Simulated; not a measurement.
# TiO2 (Anatase) under changes of volume

One of the cells (11.354 Å³/atom); the others are scaled copies at fixed shape and fractional positions:

```
Ti O
1.0
    -1.89210    1.89210    4.75730
     1.89210   -1.89210    4.75730
     1.89210    1.89210   -4.75730
Ti O
2 4
Direct
  0.75000 0.25000 0.50000
  0.00000 0.00000 0.00000
  0.79190 0.79190 0.00000
  0.54190 0.04190 0.50000
  0.95810 0.45810 0.50000
  0.20810 0.20810 0.00000
```

* Program: an electronic-structure code
* Functional: LDA
* Potentials or basis: JTH PAW LDA
* Cutoff: 1380 eV
* Density cutoff: 6900 eV
* k mesh: 10 × 10 × 10
* Occupations: fermi-dirac, width 0.05 eV
* Spin: no spin polarisation

```csv
volume (Å³/atom),energy over the lowest point (meV/atom),pressure (GPa),gap on the mesh (eV),largest force (eV/Å)
10.673,?,?,?,?
10.900,0.92,3.2,2.11,0.139
11.127,0.00,-1.8,2.06,0.008
11.354,5.72,-6.2,2.02,0.114
11.581,17.39,-10.2,1.98,0.226
11.808,34.42,-13.8,1.94,0.331
12.035,56.24,-17.0,1.90,0.428
```

Q: What does the run at 10.673 Å³/atom give?

A: Energy over the lowest point 9.24 meV/atom; pressure 8.7 GPa; gap on the mesh 2.15 eV; largest force 0.280 eV/Å.

Worked out: A Birch-Murnaghan fit of order 3 (a polynomial in V^(-2/3)) to the other rows has its minimum at 11.04 Å³/atom with B0 = V·E''(V) = 237 GPa and B' = 4.3 at fixed shape and positions, which overstates the stiffness. It gives 9.24 meV/atom at 10.673 Å³/atom, against the run's 9.24, and -dE/dV = 8.7 GPa, against 8.7. A straight line through the other rows of the gap, of slope -2.09 eV per unit of ln V, extrapolates to 2.15 eV, against the run's 2.15.

Energies are extrapolated to zero smearing.

A mesh can miss the band edges.

Time and hardware: 7 timed runs behind this (LDA single point; inputs of 6 atoms) needed 37 to 67 s of wall time each (median 41 s), on 2 threads of Arm Neoverse V1. Launch command: `dft run input.yaml --threads 2 --pin off --max-ram 5120MiB --backend cpu --events-out ev --progress --plain --runs-dir out`. The hosts were shared with other jobs. The program was a development build.
